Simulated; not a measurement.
# Te2Mo: field gradients as cell or settings change, part 3 of 4

More tests of how the quadrupolar parameters of Te2Mo respond to changes of cell, atoms or settings. The cell is an entry of the Crystallography Open Database (COD). Its positions were relaxed in an earlier run. Planned: z stretched by -3 %, ions relaxed; z stretched by -2 %, ions relaxed; z stretched by -1 %, ions relaxed; z stretched by +1 %, ions relaxed.

DFT, PBE, plane-wave PAW, default files, scalar-relativistic, frozen cores.

### Step 4. Z stretched by -1 %, ions relaxed

input.yaml

```yaml
crystal:
  lattice:
    - [3.5182, 0.0, 0.0]
    - [-1.7591, 3.0468505756, 0.0]
    - [0.0, 0.0, 13.833864]
  atoms:
    - { symbol: Te, position: [0.3333333333, 0.6666666667, 0.6200857675] }
    - { symbol: Te, position: [0.6666666667, 0.3333333333, 0.1200857675] }
    - { symbol: Te, position: [0.3333333333, 0.6666666667, 0.8799142325] }
    - { symbol: Te, position: [0.6666666667, 0.3333333333, 0.3799142325] }
    - { symbol: Mo, position: [0.3333333333, 0.6666666667, 0.25] }
    - { symbol: Mo, position: [0.6666666667, 0.3333333333, 0.75] }
kpoints:
  mp_grid: { grid: [14, 14, 3] }
scf:
  occupations: { method: fermi_dirac, width: 0.02 }
hamiltonian:
  xc: pbe
  pseudopotentials: { kind: paw, frozen_core: stored }
output:
  forces: true
  stress: true
  populations: true
  efg: { quadrupole_moments_barn: { Mo: -0.022 } }
relax:
  f_tol: 0.02
  max_steps: 60
```

Started as:

```bash
dft run input.yaml --threads 1 --pin off --max-ram 3072MiB --backend cpu --events-out ev --progress --plain --runs-dir out
```

Output:

```text
Warning: output.stress: scf.convergence.dr2_threshold = 1e-7 eV (the SCF's general default) is looser than the 6e-10 eV advised for a printed stress (1e-10 eV for each atom of the cell: 6). What an SCF threshold leaves in a stress goes as its square root, and in the free energy as the threshold itself, and one threshold admits the most on a small cell: of the crystals measured, under no hybrid functional and no lock of the moments, on runs that ended without the residual-converged pass, on stresses that held no estimate of that error, the worst erred by over 100 MPa in a component at 1e-7 eV an atom and by under 5 at 1e-10. Every solve of this run answers to scf.convergence.dr2_threshold, and the tensor of one is reported: a single SCF on the reported geometry and on this run's grids (its basis.xc_grid and basis.ecutrho_ratio typed), with scf.convergence.dr2_threshold at 6e-10 eV or tighter, prints it and tightens no other solve. Else set scf.convergence.dr2_threshold to 6e-10 eV or tighter. The threshold is an SCF's pass mark: one that does not reach it within its budget of iterations ends unconverged, or closes short of it on a stop that the run arms, and scf.convergence.dr2_threshold's page says what that costs each kind of run
Warning: RAYON_NUM_THREADS=1 ignored (pool sized by the plan → 1); use --threads N
Mo, Te: output.efg is read without spin–orbit coupling, which moves field gradients at and beside such atoms by some per cent and up to a factor of two; PAW files take it under magnetization.noncollinear and magnetization.spin_orbit
Engine: dft, x86_64-unknown-linux-gnu
Pseudopotentials: kind: paw
Pseudopotential: Te, paw, valence charge 16, recommended cutoff 420 eV (normal), Te.paw
Pseudopotential: Mo, paw, valence charge 14, recommended cutoff 420 eV (normal), Mo.paw
Functional definition: PBE
  parameter kappa = 0.804
  parameter beta = 0.06672455060314922
  exchange = pbe_x(kappa = kappa, mu = beta*pi^2/3)
  correlation = pbe_c(beta = beta)
Crystal: 6 atoms, lattice volume = 148.291 Å³
Basis set: ecut = 420 eV, 2873 PW (Γ), exchange–correlation on 48×48×192 points (8 copies of the dense FFT grid, shifted against one another)
Bands: 56, of which v1, the nominal top of the filled ones, is band 46 counted from 1 (45 counted from 0)
Symmetry: 24 space group operations
Space group: P63/mmc (ITA 194), of the structure as read, at distance tolerance 5.3e-5 Å
k-points: 48 of 588
Non-local potential: Te, projectors of the file, l = 0: 2, l = 1: 2, l = 2: 2, l = 3: 2
Non-local potential: Mo, projectors of the file, l = 0: 3, l = 1: 2, l = 2: 2, l = 3: 1
PAW form: soft (Blöchl's): semilocal exchange-correlation on the pseudo side does not see the compensation charge
PAW one-centre angular grid: Te, 590 points (default); XC on 64 Gauss nodes
PAW one-centre angular grid: Mo, 590 points (default); XC on 64 Gauss nodes
Initial density: superposition of atomic densities (neutral atoms: chi_scale 0, normalization atom), corrected by the library's trained network
Initial wavefunctions: pseudopotential atomic-orbital guess
Functional: x = pbe(κ = 0.804, μ = 0.2195149727645171), c = pbe(β = 0.06672455060314922)
SCF iter   1: F=—  HF=-37833.357435 eV  |F-HF|=—  |Δ(HF+E_count)|=         —  Δρ=4.23e-3  dr2=1.08e-2  ethr=1.77e-3  ⟨swp⟩=7.6  Hψ=10474  notcnv=0
preconditioner: auto → Resta (q_TF=auto, 2.520 Å⁻¹)  ε∞=6.9  [insulator: Δε(μ)=0.699 eV  Ē_g=7.506 eV  σ=0.020 eV  W_gap=1.00  n_scr=52 (ndim 8)  ℏωp=18.3 eV  f_vac=0.019  D(μ)=0.00/eV (n_scr^D=0)  ε∞_Penn≈6.9]
SCF iter   2: F=—  HF=-37833.365310 eV  |F-HF|=—  |Δ(HF+E_count)|=   7.88e-3  Δρ=2.51e-3  dr2=3.30e-3  ethr=1.17e-5  ⟨swp⟩=2.0  Hψ=4326  notcnv=0  defer=138
SCF iter   3: F=—  HF=-37833.368780 eV  |F-HF|=—  |Δ(HF+E_count)|=   3.47e-3  Δρ=1.12e-3  dr2=1.47e-3  ethr=3.59e-6  ⟨swp⟩=2.0  Hψ=3497  notcnv=0  defer=138
SCF iter   4: F=—  HF=-37833.369556 eV  |F-HF|=—  |Δ(HF+E_count)|=   7.77e-4  Δρ=1.10e-4  dr2=1.66e-5  ethr=1.60e-6  ⟨swp⟩=2.0  Hψ=3286  notcnv=0  defer=138
iter 5 did not close the SCF: its close was put off for the readings that it lacked (scf_convergence_deferred on its scf_iter line)
SCF iter   5: F=-37833.369588 eV  HF=-37833.369582 eV  |F-HF|=6.07e-6  |Δ(HF+E_count)|=   2.54e-5  Δρ=4.58e-5  dr2=3.77e-6  ethr=1.81e-8  ⟨swp⟩=2.5  Hψ=4437  notcnv=0  defer=138
SCF iter   6: F=-37833.369589 eV  HF=-37833.369589 eV  |F-HF|=4.18e-7  |Δ(HF+E_count)|=   6.91e-6  Δρ=1.25e-5  dr2=3.18e-7  ethr=4.10e-9  ⟨swp⟩=2.0  Hψ=7884  notcnv=0
SCF 1 converged in 6 iterations: F = -37833.369589 eV  dr2 = 3.18e-7
relax step   1: F+E_penalty+E_count = -37833.36958904 eV  Δ(F+E_penalty+E_count) = +0.000e0 eV  max|allowed force component| = 2.251e-1 eV/Å  Δτ_max = 0.0000 Å  (6 SCF iters, dr2 threshold 1.00e-5 eV, accepted)
Initial density: handed on by an earlier stage of this run
Initial wavefunctions: those handed on with the density
iter 1 solved again at ethr=7.22e-5 eV; its pass at ethr=3.10e-3 eV (dr2=6.65e-2 eV) is discarded
SCF iter   1: F=—  HF=-37833.326848 eV  |F-HF|=—  |Δ(HF+E_count)|=         —  Δρ=4.67e-3  dr2=6.36e-2  ethr=7.22e-5  ⟨swp⟩=1.8  Hψ=8645  notcnv=0  defer=130
preconditioner: auto → Resta (q_TF=auto, 2.520 Å⁻¹)  ε∞=7.2  [insulator: Δε(μ)=0.633 eV  Ē_g=7.364 eV  σ=0.020 eV  W_gap=1.00  n_scr=52 (ndim 8)  ℏωp=18.3 eV  f_vac=0.009  D(μ)=0.00/eV (n_scr^D=0)  ε∞_Penn≈7.2]
SCF iter   2: F=—  HF=-37833.321101 eV  |F-HF|=—  |Δ(HF+E_count)|=   5.75e-3  Δρ=2.54e-3  dr2=1.88e-2  ethr=6.92e-5  ⟨swp⟩=1.9  Hψ=2843  notcnv=0  defer=130
SCF iter   3: F=—  HF=-37833.318886 eV  |F-HF|=—  |Δ(HF+E_count)|=   2.22e-3  Δρ=2.57e-4  dr2=9.24e-5  ethr=2.04e-5  ⟨swp⟩=2.0  Hψ=3182  notcnv=0  defer=130
SCF iter   4: F=—  HF=-37833.318894 eV  |F-HF|=—  |Δ(HF+E_count)|=   8.58e-6  Δρ=6.31e-5  dr2=5.21e-6  ethr=1.00e-7  ⟨swp⟩=3.1  Hψ=4959  notcnv=0  defer=130
iter 5 did not close the SCF: its close was put off for the readings that it lacked (scf_convergence_deferred on its scf_iter line)
SCF iter   5: F=-37833.318895 eV  HF=-37833.318895 eV  |F-HF|=8.46e-8  |Δ(HF+E_count)|=   1.12e-6  Δρ=1.70e-5  dr2=5.82e-7  ethr=5.66e-9  ⟨swp⟩=2.0  Hψ=4518  notcnv=0  defer=130
SCF iter   6: F=-37833.318895 eV  HF=-37833.318895 eV  |F-HF|=2.04e-9  |Δ(HF+E_count)|=   1.32e-7  Δρ=3.56e-6  dr2=3.32e-8  ethr=6.32e-10  ⟨swp⟩=2.4  Hψ=7970  notcnv=0
SCF 2 converged in 6 iterations: F = -37833.318895 eV  dr2 = 3.32e-8
relax step   2: F+E_penalty+E_count = -37833.31889538 eV  Δ(F+E_penalty+E_count) = +5.069e-2 eV  max|allowed force component| = 6.187e-1 eV/Å  Δτ_max = 0.0612 Å  (6 SCF iters, dr2 threshold 3.17e-6 eV, rejected (line search))
SCF iter   1: F=—  HF=-37833.380693 eV  |F-HF|=—  |Δ(HF+E_count)|=         —  Δρ=3.39e-3  dr2=3.27e-2  ethr=3.72e-4  ⟨swp⟩=4.4  Hψ=5495  notcnv=0  defer=138
preconditioner: auto → Resta (q_TF=auto, 2.520 Å⁻¹)  ε∞=7.0  [insulator: Δε(μ)=0.693 eV  Ē_g=7.448 eV  σ=0.020 eV  W_gap=1.00  n_scr=52 (ndim 8)  ℏωp=18.3 eV  f_vac=0.013  D(μ)=0.00/eV (n_scr^D=0)  ε∞_Penn≈7.0]
SCF iter   2: F=—  HF=-37833.377427 eV  |F-HF|=—  |Δ(HF+E_count)|=   3.27e-3  Δρ=1.74e-3  dr2=7.54e-3  ethr=3.55e-5  ⟨swp⟩=2.8  Hψ=3819  notcnv=0  defer=136
SCF iter   3: F=—  HF=-37833.376607 eV  |F-HF|=—  |Δ(HF+E_count)|=   8.20e-4  Δρ=9.56e-4  dr2=1.06e-3  ethr=8.20e-6  ⟨swp⟩=2.0  Hψ=3413  notcnv=0  defer=136
SCF iter   4: F=—  HF=-37833.376449 eV  |F-HF|=—  |Δ(HF+E_count)|=   1.58e-4  Δρ=1.56e-4  dr2=3.89e-5  ethr=1.16e-6  ⟨swp⟩=2.1  Hψ=3188  notcnv=0  defer=136
SCF iter   5: F=—  HF=-37833.376490 eV  |F-HF|=—  |Δ(HF+E_count)|=   4.10e-5  Δρ=3.72e-5  dr2=2.02e-6  ethr=4.23e-8  ⟨swp⟩=2.1  Hψ=3554  notcnv=0  defer=136
SCF iter   6: F=—  HF=-37833.376491 eV  |F-HF|=—  |Δ(HF+E_count)|=   7.68e-7  Δρ=7.36e-6  dr2=1.39e-7  ethr=2.19e-9  ⟨swp⟩=2.0  Hψ=3294  notcnv=0  defer=136
SCF iter   7: F=-37833.376491 eV  HF=-37833.376491 eV  |F-HF|=2.52e-9  |Δ(HF+E_count)|=   3.67e-8  Δρ=1.74e-6  dr2=6.02e-9  ethr=1.09e-10  ⟨swp⟩=4.1  Hψ=8285  notcnv=0
SCF 3 converged in 7 iterations: F = -37833.376491 eV  dr2 = 6.02e-9
relax step   3: F+E_penalty+E_count = -37833.37649058 eV  Δ(F+E_penalty+E_count) = -6.902e-3 eV  max|allowed force component| = 1.172e-2 eV/Å  Δτ_max = 0.0163 Å  (7 SCF iters, accepted)
NSCF: frozen V_eff on 48 k-points
the band table was solved once a step of the walk had ended and its energy, with any forces and stress, was formed, with the checks that follow a solve (11994 applications of the Hamiltonian). They found nothing against the state; the energy, forces and stress were not computed again (output.eigenvalues in the input reference)
SCF converged after 7 iterations
Free energy (F): -37833.376491 eV
Harris-Foulkes:  -37833.376491 eV  (|F-HF|=2.52e-9)
Internal energy: -37833.376491 eV  (E = F + TS)
E sigma→0 (E₀):  -37833.376491 eV
Fermi energy:    13.014052 eV
--- Per-component energies (eV) ---
  E_band       = -1127.726006
  E_kinetic    = 1609.149744
  E_local      = -7165.193977  (includes V_loc(G=0)·N_el)
  E_nonlocal   = -952.703039
  E_hartree    = 4034.253119
  E_xc         = -865.947026
  E_vxc        = -877.198142  (∫ρ·V_xc dr)
  E_paw        = -25053.871586  (= ΣΔE_a)
  E_vpaw       = -1810.290758  (= ΣTr[D̂ρ^β])
  E_aug_tail   = -0.000607  (compensation charges beyond the density's cutoff)
  E_ewald      = -9439.063120
  E_smearing   = -0.000000  (= −TS)
  E_closure    = 0.000000  (closes the sum)
  Σ components = -37833.376491   (vs F -37833.376491, Δ=0.00e0)
--- Forces (eV/Å), atoms counted from 1 ---
  atom   1  Te     0.00000000     0.00000000     0.01172107
  atom   2  Te    -0.00000000    -0.00000000     0.01172107
  atom   3  Te     0.00000000     0.00000000    -0.01172107
  atom   4  Te    -0.00000000    -0.00000000    -0.01172107
  atom   5  Mo    -0.00000000     0.00000000     0.00000000
  atom   6  Mo    -0.00000000    -0.00000000     0.00000000
  max |Σ_I F_I| component: 4.51e-17 eV/Å
--- Stress (GPa, compression-positive) ---
        2.368399       0.000000      -0.000000
       -0.000000       2.368399      -0.000000
       -0.000000      -0.000000       2.650651
  P = ⅓ Tr σ = 2.4625 GPa (24.625 kbar)
--- PAW observables at the nuclei: V_zz in 10²¹ V/m², potentials from the cell's mean, atoms counted from 1 ---
  atom   1  Te V_zz =   -16.781028   η = 0.0000   by run symmetry: allowed
            electrostatic potential = -8652.032026 V   contact ρ = none
  atom   2  Te V_zz =   -16.781028   η = 0.0000   by run symmetry: allowed
            electrostatic potential = -8652.032026 V   contact ρ = none
  atom   3  Te V_zz =   -16.781028   η = 0.0000   by run symmetry: allowed
            electrostatic potential = -8652.032026 V   contact ρ = none
  atom   4  Te V_zz =   -16.781028   η = 0.0000   by run symmetry: allowed
            electrostatic potential = -8652.032026 V   contact ρ = none
  atom   5  Mo V_zz =    -6.721629   η = 0.0000   by run symmetry: allowed   C_q = +3.5756 MHz
            electrostatic potential = -6354.454040 V   contact ρ = none
  atom   6  Mo V_zz =    -6.721629   η = 0.0000   by run symmetry: allowed   C_q = +3.5756 MHz
            electrostatic potential = -6354.454040 V   contact ρ = none
--- Band table (eV; the first three rows and the last of 48) ---
  k-point 0: bands = ["-48.1628", "-48.1628", "-24.0591", "-24.0591", "-24.0586", "-24.0586", "-24.0484", "-24.0484", "-24.0481", "-24.0481", "-23.9959", "-23.9959", "-23.9938", "-23.9938", "-23.9857", "-23.9857", "-23.9837", "-23.9837", "-23.9756", "-23.9739", "-23.9672", "-23.9655", "-22.3241", "-22.3241", "-22.1764", "-22.1764", "-22.1763", "-22.1763", "-0.4031", "-0.0169", "0.4094", "1.0024", "6.7105", "8.1516", "9.4521", "10.8654", "10.8654", "10.8844", "10.8844", "11.5854", "11.6302", "11.6302", "11.6732", "11.6732", "12.4486", "12.6867", "15.5258", "15.5258", "15.6846", "15.6846", "15.7260", "15.7260", "16.0261", "16.0261", "18.4007", "18.8659"]
  k-point 1: bands = ["-48.1628", "-48.1628", "-24.0590", "-24.0590", "-24.0588", "-24.0588", "-24.0483", "-24.0483", "-24.0481", "-24.0481", "-23.9955", "-23.9955", "-23.9944", "-23.9944", "-23.9851", "-23.9851", "-23.9842", "-23.9842", "-23.9752", "-23.9744", "-23.9667", "-23.9659", "-22.3241", "-22.3241", "-22.1764", "-22.1764", "-22.1764", "-22.1764", "-0.3399", "-0.1678", "0.6088", "0.8841", "6.9614", "7.6066", "10.1201", "10.8699", "10.8699", "10.8795", "10.8795", "11.0850", "11.6411", "11.6411", "11.6626", "11.6626", "12.5675", "12.6622", "15.5422", "15.5422", "15.5981", "15.5981", "15.8473", "15.8473", "15.9739", "15.9739", "18.5919", "18.8066"]
  k-point 2: bands = ["-48.1623", "-48.1623", "-24.0586", "-24.0582", "-24.0580", "-24.0575", "-24.0492", "-24.0488", "-24.0473", "-24.0470", "-23.9964", "-23.9962", "-23.9942", "-23.9942", "-23.9871", "-23.9858", "-23.9851", "-23.9838", "-23.9750", "-23.9735", "-23.9666", "-23.9650", "-22.3207", "-22.3207", "-22.1833", "-22.1833", "-22.1777", "-22.1776", "-0.3307", "0.0543", "0.4639", "1.0492", "6.7916", "8.2284", "9.4188", "10.6992", "10.7274", "10.9214", "10.9464", "11.3562", "11.5299", "11.5797", "11.6078", "11.6550", "12.5850", "12.6076", "15.2439", "15.3898", "15.3980", "15.5489", "15.5542", "15.5874", "15.7747", "15.8884", "18.7610", "19.1944"]
  k-point 47: bands = ["-48.1525", "-48.1525", "-24.0631", "-24.0631", "-24.0420", "-24.0416", "-24.0366", "-24.0365", "-24.0356", "-24.0354", "-24.0140", "-24.0127", "-24.0030", "-24.0029", "-23.9910", "-23.9906", "-23.9906", "-23.9895", "-23.9674", "-23.9673", "-23.9538", "-23.9537", "-22.2915", "-22.2915", "-22.2490", "-22.2490", "-22.2455", "-22.2455", "2.1100", "2.1355", "2.3112", "2.3373", "7.8080", "7.8100", "7.9093", "7.9826", "8.7613", "8.8438", "9.0296", "9.0917", "9.8826", "9.8981", "10.6745", "10.7546", "12.3552", "12.4833", "13.6845", "13.7078", "14.0297", "14.5409", "14.9081", "14.9664", "16.1857", "16.3887", "17.3337", "17.9275"]
--- Relaxed structure (3 steps of the walk, 2 accepted, 0 SCFs on fresh bases) ---
  F+E_penalty+E_count = -37833.37649058 eV   max|allowed force component| = 1.172e-2 eV/Å
  atoms:
    - { symbol: Te, position: [0.33333333333333337, 0.6666666666666667, 0.6189081239627782] }
    - { symbol: Te, position: [0.6666666666666665, 0.33333333333333337, 0.11890812396277822] }
    - { symbol: Te, position: [0.33333333333333337, 0.6666666666666667, 0.8810918760372217] }
    - { symbol: Te, position: [0.6666666666666665, 0.33333333333333337, 0.3810918760372217] }
    - { symbol: Mo, position: [0.33333333333333337, 0.6666666666666667, 0.24999999999999997] }
    - { symbol: Mo, position: [0.6666666666666665, 0.33333333333333337, 0.75] }
--- Löwdin populations: 6 sites ---
  site symbol       q [e]
     0     Te     15.8735
     1     Te     15.8735
     2     Te     15.8735
     3     Te     15.8735
     4     Mo     14.0562
     5     Mo     14.0562
  spilling = 0.004277 (of n_electrons = 92.000000)
```

Run time: 2 min. Hardware: 1 thread of Intel Xeon at 2.50GHz (Skylake/Cascade Lake), shared host; peak memory 0.66 GiB.

Step by step:

```
        step  energy change (eV)  largest force component (eV/Å)
           1              0.0000                           0.225
2 (rejected)              0.0507                           0.619
           3             -0.0069                           0.012
```

Largest displacement: 0.016 Å (atom 1 and its like, Te); mean 0.011 Å.

At the end: gap on the mesh 0.68 eV, largest force 0.012 eV/Å, pressure 2.5 GPa.

What changed since step 2 (V_zz in 10²¹ V/m²):

| site | atoms | V_zz, step 2 | V_zz, step 4 | η, step 2 | η, step 4 |
| --- | --- | --- | --- | --- | --- |
| Te | 1, 2, 3, … | -16.27 | -16.78 | 0.00 | 0.00 |
| Mo | 5, 6 | -7.02 | -6.72 | 0.00 | 0.00 |

The sizes of the gradients above 0.15 moved by 4 % at Mo (-7.02 to -6.72). With rigid cores the core electrons don't respond to the crystal's field.

[end of part 3 of 4]
